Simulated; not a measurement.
**C₉H₁₆NOSc: single points with varied inputs**

How do the results and run time of C₉H₁₆NOSc respond when the settings are drawn wide?

Method: the settings change from run to run; program: unnamed code, Gaussian basis.

## (1) The molecule

An earlier PBE0-D4 in a triple-zeta def2 set relaxation fixed the geometry.

SMILES `C[O][Sc]1234([N](C)C)[C@@H]5[C@H]1[C@H]2[C@@]3(C)[C@@H]54`, 28 atoms, charge 0, spin multiplicity 1.

Atoms are counted from 1 here; the program's logs count them from 0.

Bond lengths: C1–O2 1.382 Å, C1–H13 1.098 Å, C1–H14 1.098 Å, C1–H15 1.099 Å, O2–Sc3 1.875 Å, Sc3–N4 2.003 Å, Sc3–C7 2.474 Å, Sc3–C8 2.474 Å, Sc3–C9 2.462 Å, Sc3–C10 2.485 Å, Sc3–C12 2.462 Å, N4–C5 1.446 Å, N4–C6 1.439 Å, C5–H16 1.102 Å, C5–H17 1.102 Å, C5–H18 1.094 Å, C6–H19 1.102 Å, C6–H20 1.091 Å and more. Angles: O2–C1–H13 111.1°, O2–C1–H14 111.1°, O2–C1–H15 111.7°, H13–C1–H14 107.5°, H13–C1–H15 107.6°, H14–C1–H15 107.6°, C1–O2–Sc3 168.8°, O2–Sc3–N4 112.3°, O2–Sc3–C7 146.3°, O2–Sc3–C8 146.3°, O2–Sc3–C9 112.9°, O2–Sc3–C10 96.6°, O2–Sc3–C12 113.0°, N4–Sc3–C7 97.2°, N4–Sc3–C8 97.2°, N4–Sc3–C9 126.2°, N4–Sc3–C10 151.0°, N4–Sc3–C12 126.1° and more.

## (2) B3LYP5/pcseg-2

File in.yaml:

```yaml
crystal:
  periodic: [false, false, false]
  atoms:
    - {symbol: C, position_ang: [-1.410394, -2.896472, -0.678150]}
    - {symbol: O, position_ang: [-1.040604, -1.609055, -0.337725]}
    - {symbol: Sc, position_ang: [-0.201817, 0.025296, 0.038748]}
    - {symbol: N, position_ang: [-1.498140, 1.419671, 0.660040]}
    - {symbol: C, position_ang: [-2.895327, 1.057917, 0.755818]}
    - {symbol: C, position_ang: [-1.315020, 2.791018, 1.054626]}
    - {symbol: C, position_ang: [1.661546, 1.556936, -0.511347]}
    - {symbol: C, position_ang: [1.860414, 1.147661, 0.818105]}
    - {symbol: C, position_ang: [2.121765, -0.244062, 0.807556]}
    - {symbol: C, position_ang: [2.106931, -0.698632, -0.529750]}
    - {symbol: C, position_ang: [2.383027, -2.087941, -0.998765]}
    - {symbol: C, position_ang: [1.800268, 0.417016, -1.339984]}
    - {symbol: H, position_ang: [-1.870454, -3.414393, 0.173327]}
    - {symbol: H, position_ang: [-2.140961, -2.894846, -1.497406]}
    - {symbol: H, position_ang: [-0.547473, -3.493580, -1.003524]}
    - {symbol: H, position_ang: [-3.278969, 1.174006, 1.782453]}
    - {symbol: H, position_ang: [-3.526863, 1.688805, 0.109464]}
    - {symbol: H, position_ang: [-3.053006, 0.017335, 0.459016]}
    - {symbol: H, position_ang: [-1.894649, 3.480984, 0.419553]}
    - {symbol: H, position_ang: [-0.266015, 3.085627, 0.990139]}
    - {symbol: H, position_ang: [-1.647555, 2.967039, 2.090859]}
    - {symbol: H, position_ang: [1.426574, 2.558046, -0.843462]}
    - {symbol: H, position_ang: [1.806362, 1.776506, 1.695233]}
    - {symbol: H, position_ang: [2.323631, -0.859064, 1.675217]}
    - {symbol: H, position_ang: [3.450230, -2.225971, -1.198240]}
    - {symbol: H, position_ang: [2.090639, -2.828060, -0.251445]}
    - {symbol: H, position_ang: [1.845121, -2.312912, -1.921710]}
    - {symbol: H, position_ang: [1.710728, 0.401135, -2.418668]}
basis:
  gaussian: {orbitals: pcseg-2}
hamiltonian: {xc: {name: B3LYP5}}
output: {forces: true}
```

Launch:

```sh
> dft run in.yaml --threads 11 --pin off --events-out ev --progress --plain --max-ram 166912MiB --backend cuda --devices 0, --max-vram 75GiB
```

Standard output:

```text
Functional definition: B3LYP5
  name "B3LYP5"
  cite "Stephens, Devlin, Chabalowski & Frisch, J. Phys. Chem. 98, 11623 (1994) doi:10.1021/j100096a001"
  cite "Becke, Phys. Rev. A 38, 3098 (1988) doi:10.1103/PhysRevA.38.3098"
  cite "Lee, Yang & Parr, Phys. Rev. B 37, 785 (1988) doi:10.1103/PhysRevB.37.785"
  cite "Vosko, Wilk & Nusair, Can. J. Phys. 58, 1200 (1980) doi:10.1139/p80-159"
  parameter a0 = 0.2
  parameter ax = 0.72
  parameter ac = 0.81
  exchange = (1 - a0 - ax)*slater_x + ax*b88_x + a0*exact_x
  correlation = (1 - ac)*vwn5_c + ac*lyp_c
3073 factors; their error is unknown
mean field evaluation 1: about -33793.8694 eV, gradient 1.3e2 eV
mean field evaluation 2: about -33554.9017 eV, gradient 3.8e2 eV
mean field evaluation 4: about -33826.7475 eV, gradient 3.7e1 eV
mean field evaluation 8: about -33829.7241 eV, gradient 3.0e-1 eV
mean field evaluation 16: about -33829.7254 eV, gradient 1.8e-2 eV
mean field -33829.72542790 eV, -1243.2194788640 hartree, gradient 2.1e-5 eV, S^2 0.000000; 0 other end points of the search recorded, 0 dependent functions left out
the calculation of the forces begins
reference -33829.72587757 eV, -1243.2194953889 hartree; 53, 53 occupied and 557, 557 virtual orbitals, 3073 factors
Total energy: -33829.72587757 eV, -1243.2194953889 hartree
Atom 0 at    -1.410394    -2.896472    -0.678150 Å, force    -0.129824    -0.391949    -0.101146 eV/Å
Atom 1 at    -1.040604    -1.609055    -0.337725 Å, force    -0.034320     0.077401     0.029004 eV/Å
Atom 2 at    -0.201817     0.025296     0.038748 Å, force    -0.079309    -0.010113     0.008769 eV/Å
Atom 3 at    -1.498140     1.419671     0.660040 Å, force     0.006424    -0.005852    -0.002685 eV/Å
Atom 4 at    -2.895327     1.057917     0.755818 Å, force    -0.358755    -0.143708     0.009035 eV/Å
Atom 5 at    -1.315020     2.791018     1.054626 Å, force     0.098005     0.355420     0.094893 eV/Å
Atom 6 at     1.661546     1.556936    -0.511347 Å, force     0.041174     0.287426    -0.083070 eV/Å
Atom 7 at     1.860414     1.147661     0.818105 Å, force     0.087476     0.196611     0.212563 eV/Å
Atom 8 at     2.121765    -0.244062     0.807556 Å, force     0.122539    -0.145164     0.220430 eV/Å
Atom 9 at     2.106931    -0.698632    -0.529750 Å, force     0.091616     0.001553    -0.012759 eV/Å
Atom 10 at     2.383027    -2.087941    -0.998765 Å, force     0.069499    -0.214996    -0.076880 eV/Å
Atom 11 at     1.800268     0.417016    -1.339984 Å, force     0.047708     0.012113    -0.287448 eV/Å
Atom 12 at    -1.870454    -3.414393     0.173327 Å, force     0.014430     0.010927    -0.037702 eV/Å
Atom 13 at    -2.140961    -2.894846    -1.497406 Å, force     0.025689    -0.010652     0.031164 eV/Å
Atom 14 at    -0.547473    -3.493580    -1.003524 Å, force    -0.049191     0.015202     0.012642 eV/Å
Atom 15 at    -3.278969     1.174006     1.782453 Å, force    -0.000996    -0.005827    -0.039136 eV/Å
Atom 16 at    -3.526863     1.688805     0.109464 Å, force     0.008716    -0.026649     0.027945 eV/Å
Atom 17 at    -3.053006     0.017335     0.459016 Å, force    -0.012882     0.076579     0.025497 eV/Å
Atom 18 at    -1.894649     3.480984     0.419553 Å, force     0.023260    -0.011962     0.029939 eV/Å
Atom 19 at    -0.266015     3.085627     0.990139 Å, force    -0.088305     0.008649     0.015691 eV/Å
Atom 20 at    -1.647555     2.967039     2.090859 Å, force     0.013658     0.008461    -0.036502 eV/Å
Atom 21 at     1.426574     2.558046    -0.843462 Å, force     0.032446    -0.067636     0.019579 eV/Å
Atom 22 at     1.806362     1.776506     1.695233 Å, force     0.020718    -0.042318    -0.061138 eV/Å
Atom 23 at     2.323631    -0.859064     1.675217 Å, force     0.000805     0.042213    -0.050411 eV/Å
Atom 24 at     3.450230    -2.225971    -1.198240 Å, force    -0.036433    -0.020556    -0.001030 eV/Å
Atom 25 at     2.090639    -2.828060    -0.251445 Å, force     0.028261     0.010557    -0.044364 eV/Å
Atom 26 at     1.845121    -2.312912    -1.921710 Å, force     0.039547    -0.013088     0.034039 eV/Å
Atom 27 at     1.710728     0.401135    -2.418668 Å, force     0.018044     0.007358     0.063080 eV/Å
Dipole moment:     0.059892    -0.170002    -0.061042 e Å
```

It took 3.2 s on 1 × H100 with 11 threads, shared host.

Largest force 0.425 eV/Å, dipole 0.91 D.

## (3) r2SCAN0/STO-3G

Options: D3(BJ) with three-body dispersion, relativity set to none.

Edit in.yaml of step 2 so:

```diff
@@ -32,4 +32,4 @@
 basis:
-  gaussian: {orbitals: pcseg-2}
-hamiltonian: {xc: {name: B3LYP5}}
+  gaussian: {orbitals: STO-3G}
+hamiltonian: {xc: {name: r2SCAN0}, dispersion: d3bjatm, pseudopotentials: {relativity: none}}
 output: {forces: true}
```

Launch:

```sh
> dft run in.yaml --threads 11 --pin off --events-out ev --progress --plain --max-ram 166912MiB --backend cpu
```

Standard output:

```text
Functional definition: r2SCAN0
  name "r2SCAN0"
  cite "Bursch, Neugebauer, Ehlert & Grimme, J. Chem. Phys. 156, 134105 (2022) doi:10.1063/5.0086040"
  cite "Furness, Kaplan, Ning, Perdew & Sun, J. Phys. Chem. Lett. 11, 8208 (2020) doi:10.1021/acs.jpclett.0c02405"
  cite "Furness, Kaplan, Ning, Perdew & Sun, J. Phys. Chem. Lett. 11, 9248 (2020) doi:10.1021/acs.jpclett.0c03077"
  parent r2scan
  parameter a = 0.25
  parameter k0 = 0.174
  parameter k1 = 0.065
  parameter a1 = 4.9479
  exchange = (1 - a)*r2scan_x(k0 = k0, k1 = k1, a1 = a1) + a*exact_x
  correlation = r2scan_c
1237 factors; integrals over basis functions are off by at most 1.3e-4 eV
mean field evaluation 1: about -33455.2717 eV, gradient 2.1e1 eV
mean field evaluation 2: about -33455.2285 eV, gradient 2.3e1 eV
mean field evaluation 4: about -33456.5853 eV, gradient 9.4e-1 eV
mean field evaluation 8: about -33456.5277 eV, gradient 2.8e-2 eV
mean field -33456.52769610 eV, -1229.5047151826 hartree, gradient 3.0e-5 eV, S^2 0.000000; 0 other end points of the search recorded, 0 dependent functions left out
the calculation of the forces begins
reference -33456.52770629 eV, -1229.5047155572 hartree; 53, 53 occupied and 36, 36 virtual orbitals, 1237 factors
Total energy: -33456.81814566 eV, -1229.5153890071 hartree
Atom 0 at    -1.410394    -2.896472    -0.678150 Å, force    -0.590878    -1.498201    -0.372585 eV/Å
Atom 1 at    -1.040604    -1.609055    -0.337725 Å, force     1.002809     2.386632     0.583185 eV/Å
Atom 2 at    -0.201817     0.025296     0.038748 Å, force     0.904734    -0.972370    -0.433384 eV/Å
Atom 3 at    -1.498140     1.419671     0.660040 Å, force     0.874821    -1.068970    -0.458379 eV/Å
Atom 4 at    -2.895327     1.057917     0.755818 Å, force    -1.827247    -0.111066     0.237187 eV/Å
Atom 5 at    -1.315020     2.791018     1.054626 Å, force     0.014448     1.841669     0.564194 eV/Å
Atom 6 at     1.661546     1.556936    -0.511347 Å, force    -0.410116     0.636738    -0.313226 eV/Å
Atom 7 at     1.860414     1.147661     0.818105 Å, force    -0.255629     0.323129     0.708465 eV/Å
Atom 8 at     2.121765    -0.244062     0.807556 Å, force    -0.067417    -0.518411     0.944997 eV/Å
Atom 9 at     2.106931    -0.698632    -0.529750 Å, force    -0.167205    -0.198341    -0.035606 eV/Å
Atom 10 at     2.383027    -2.087941    -0.998765 Å, force     0.252563    -0.910339    -0.319059 eV/Å
Atom 11 at     1.800268     0.417016    -1.339984 Å, force    -0.359553     0.086186    -1.014878 eV/Å
Atom 12 at    -1.870454    -3.414393     0.173327 Å, force    -0.145613    -0.190201     0.224117 eV/Å
Atom 13 at    -2.140961    -2.894846    -1.497406 Å, force    -0.221114    -0.046917    -0.239314 eV/Å
Atom 14 at    -0.547473    -3.493580    -1.003524 Å, force     0.161082    -0.152498    -0.073452 eV/Å
Atom 15 at    -3.278969     1.174006     1.782453 Å, force    -0.034170    -0.003802     0.062585 eV/Å
Atom 16 at    -3.526863     1.688805     0.109464 Å, force    -0.049951     0.028170    -0.042643 eV/Å
Atom 17 at    -3.053006     0.017335     0.459016 Å, force     0.026111    -0.128681    -0.043587 eV/Å
Atom 18 at    -1.894649     3.480984     0.419553 Å, force    -0.030162     0.025322    -0.043829 eV/Å
Atom 19 at    -0.266015     3.085627     0.990139 Å, force     0.148150    -0.047629    -0.036666 eV/Å
Atom 20 at    -1.647555     2.967039     2.090859 Å, force    -0.015091    -0.005541     0.056682 eV/Å
Atom 21 at     1.426574     2.558046    -0.843462 Å, force     0.117211     0.303552    -0.114090 eV/Å
Atom 22 at     1.806362     1.776506     1.695233 Å, force     0.168712     0.199196     0.226224 eV/Å
Atom 23 at     2.323631    -0.859064     1.675217 Å, force     0.244440    -0.089337     0.162284 eV/Å
Atom 24 at     3.450230    -2.225971    -1.198240 Å, force     0.140848     0.000976    -0.020185 eV/Å
Atom 25 at     2.090639    -2.828060    -0.251445 Å, force    -0.020244     0.011062     0.101739 eV/Å
Atom 26 at     1.845121    -2.312912    -1.921710 Å, force    -0.045557     0.064232    -0.067995 eV/Å
Atom 27 at     1.710728     0.401135    -2.418668 Å, force     0.184019     0.035440    -0.242778 eV/Å
Dipole moment:     0.056994    -0.253476    -0.086314 e Å
```

It took 2.7 s on 11 threads, shared host.

Largest force 2.654 eV/Å, dipole 1.31 D.

## (4) CCSD(T)/def2-mTZVPP

Edit in.yaml of step 3 so:

```diff
@@ -32,4 +32,4 @@
 basis:
-  gaussian: {orbitals: STO-3G}
-hamiltonian: {xc: {name: r2SCAN0}, dispersion: d3bjatm, pseudopotentials: {relativity: none}}
-output: {forces: true}
+  gaussian: {orbitals: def2-mTZVPP}
+hamiltonian: {xc: {name: HF}}
+correlation: {method: ccsd_t}
```

Launch:

```sh
> dft run in.yaml --threads 11 --pin off --events-out ev --progress --plain --max-ram 166912MiB --backend cuda --devices 0, --max-vram 75GiB
```

Standard output:

```text
Functional definition: HF
  name "HF"
  cite "Fock, Z. Phys. 61, 126 (1930) doi:10.1007/BF01340294"
  parent pbe
  exchange = exact_x
  correlation = 0
3228 factors; integrals over basis functions are off by at most 1.2e-3 eV
mean field evaluation 1: about -33715.5362 eV, gradient 7.0e1 eV
mean field evaluation 2: about -33715.8697 eV, gradient 7.0e1 eV
mean field evaluation 4: about -33727.0184 eV, gradient 7.5e0 eV
mean field evaluation 8: about -33727.1838 eV, gradient 4.4e-1 eV
mean field evaluation 16: about -33715.5408 eV, gradient 7.0e1 eV
mean field -33727.18460446 eV, -1239.4511731072 hartree, gradient 9.5e-7 eV, S^2 0.000000; 0 other end points of the search recorded, 0 dependent functions left out
16 core orbitals not correlated: weight in the atoms' cores, before any rotation towards them, 1.000 or more for the frozen orbitals, at most 0.000 for the correlated occupied ones
reference -33727.18460446 eV, -1239.4511731072 hartree; 37, 37 occupied and 279, 279 virtual orbitals, 3228 factors
second order -54.02077682 eV of doubles, -0.00000000 eV of singles
cycle   1  -54.47168509 eV  change   -4.5e-1 eV  update   1.9e-1
cycle   2  -55.85320234 eV  change    -1.4e0 eV  update   6.7e-2
cycle   3  -56.27776300 eV  change   -4.2e-1 eV  update   3.7e-2
cycle   4  -56.29667955 eV  change   -1.9e-2 eV  update   1.1e-2
cycle   5  -56.28842753 eV  change    8.3e-3 eV  update   5.7e-3
cycle   6  -56.29129495 eV  change   -2.9e-3 eV  update   2.2e-3
cycle   7  -56.28963388 eV  change    1.7e-3 eV  update   8.6e-4
cycle   8  -56.28915071 eV  change    4.8e-4 eV  update   2.9e-4
cycle   9  -56.28938590 eV  change   -2.4e-4 eV  update   1.2e-4
cycle  10  -56.28940621 eV  change   -2.0e-5 eV  update   5.3e-5
perturbative correction -2.35961709 eV, -0.0867143288 hartree
Total energy: -33785.83362777 eV, -1241.6064849599 hartree
```

Run time: 12 s. Hardware: 1 × H100 with 11 threads, shared host.

T1 0.013.

## (5) BHLYP/6-31G*

Set apart from the defaults: D3(BJ) with three-body dispersion.

Edit in.yaml of step 4 so:

```diff
@@ -32,4 +32,4 @@
 basis:
-  gaussian: {orbitals: def2-mTZVPP}
-hamiltonian: {xc: {name: HF}}
-correlation: {method: ccsd_t}
+  gaussian: {orbitals: "6-31G*"}
+hamiltonian: {xc: {name: BHLYP}, dispersion: d3bjatm}
+output: {forces: true}
```

Launch:

```sh
> dft run in.yaml --threads 11 --pin off --events-out ev --progress --plain --max-ram 166912MiB --backend cpu
```

Standard output:

```text
Functional definition: BHLYP
  name "BHLYP"
  cite "Becke, J. Chem. Phys. 98, 1372 (1993) doi:10.1063/1.464304"
  cite "Becke, Phys. Rev. A 38, 3098 (1988) doi:10.1103/PhysRevA.38.3098"
  cite "Lee, Yang & Parr, Phys. Rev. B 37, 785 (1988) doi:10.1103/PhysRevB.37.785"
  parameter a = 0.5
  exchange = (1 - a)*b88_x + a*exact_x
  correlation = lyp_c
2440 factors; integrals over basis functions are off by at most 1.5e-3 eV
mean field evaluation 1: about -33808.0915 eV, gradient 8.1e1 eV
mean field evaluation 2: about -33790.5787 eV, gradient 1.3e2 eV
mean field evaluation 4: about -33822.7002 eV, gradient 4.8e0 eV
mean field evaluation 8: about -33824.1992 eV, gradient 7.5e-1 eV
mean field evaluation 16: about -33824.2007 eV, gradient 8.7e-4 eV
mean field -33824.20070101 eV, -1243.0164488953 hartree, gradient 2.9e-5 eV, S^2 0.000000; 0 other end points of the search recorded, 0 dependent functions left out
the calculation of the forces begins
reference -33824.20096849 eV, -1243.0164587252 hartree; 53, 53 occupied and 180, 180 virtual orbitals, 2440 factors
Total energy: -33825.31475234 eV, -1243.0573895265 hartree
Atom 0 at    -1.410394    -2.896472    -0.678150 Å, force    -0.017802    -0.071449    -0.019848 eV/Å
Atom 1 at    -1.040604    -1.609055    -0.337725 Å, force     0.098666     0.119155     0.021718 eV/Å
Atom 2 at    -0.201817     0.025296     0.038748 Å, force    -0.364603    -0.171436     0.001557 eV/Å
Atom 3 at    -1.498140     1.419671     0.660040 Å, force     0.074041    -0.142352    -0.054669 eV/Å
Atom 4 at    -2.895327     1.057917     0.755818 Å, force    -0.228230    -0.025904     0.025930 eV/Å
Atom 5 at    -1.315020     2.791018     1.054626 Å, force    -0.000148     0.192929     0.059440 eV/Å
Atom 6 at     1.661546     1.556936    -0.511347 Å, force     0.026517     0.086733     0.006443 eV/Å
Atom 7 at     1.860414     1.147661     0.818105 Å, force     0.032926     0.078137     0.035141 eV/Å
Atom 8 at     2.121765    -0.244062     0.807556 Å, force     0.009191    -0.072675     0.070617 eV/Å
Atom 9 at     2.106931    -0.698632    -0.529750 Å, force     0.019834     0.227492     0.067602 eV/Å
Atom 10 at     2.383027    -2.087941    -0.998765 Å, force     0.065355    -0.246430    -0.085734 eV/Å
Atom 11 at     1.800268     0.417016    -1.339984 Å, force    -0.014975    -0.019530    -0.098814 eV/Å
Atom 12 at    -1.870454    -3.414393     0.173327 Å, force     0.092217     0.114126    -0.163235 eV/Å
Atom 13 at    -2.140961    -2.894846    -1.497406 Å, force     0.145461     0.012226     0.164306 eV/Å
Atom 14 at    -0.547473    -3.493580    -1.003524 Å, force    -0.161538     0.142356     0.070640 eV/Å
Atom 15 at    -3.278969     1.174006     1.782453 Å, force     0.072807    -0.029640    -0.195002 eV/Å
Atom 16 at    -3.526863     1.688805     0.109464 Å, force     0.118981    -0.126298     0.118492 eV/Å
Atom 17 at    -3.053006     0.017335     0.459016 Å, force     0.053591     0.203314     0.054671 eV/Å
Atom 18 at    -1.894649     3.480984     0.419553 Å, force     0.118642    -0.131153     0.116552 eV/Å
Atom 19 at    -0.266015     3.085627     0.990139 Å, force    -0.195332    -0.071723     0.006768 eV/Å
Atom 20 at    -1.647555     2.967039     2.090859 Å, force     0.072647    -0.035045    -0.195997 eV/Å
Atom 21 at     1.426574     2.558046    -0.843462 Å, force     0.047151    -0.212306     0.076332 eV/Å
Atom 22 at     1.806362     1.776506     1.695233 Å, force     0.007784    -0.129924    -0.189645 eV/Å
Atom 23 at     2.323631    -0.859064     1.675217 Å, force    -0.030302     0.128203    -0.181401 eV/Å
Atom 24 at     3.450230    -2.225971    -1.198240 Å, force    -0.187542     0.014457     0.031985 eV/Å
Atom 25 at     2.090639    -2.828060    -0.251445 Å, force     0.035315     0.127046    -0.132060 eV/Å
Atom 26 at     1.845121    -2.312912    -1.921710 Å, force     0.078962     0.035686     0.165848 eV/Å
Atom 27 at     1.710728     0.401135    -2.418668 Å, force     0.030383     0.004008     0.222361 eV/Å
Dipole moment:     0.113298    -0.179882    -0.072066 e Å
```

It took 5.5 s on 11 threads, shared host.

Largest force 0.403 eV/Å, dipole 1.08 D.

(Part 1 of 2 ends here.)

Hardware used for the timed runs behind this: 11 threads (processor not recorded), plus one NVIDIA H100 GPU for 3 of the runs. The program was a development build.
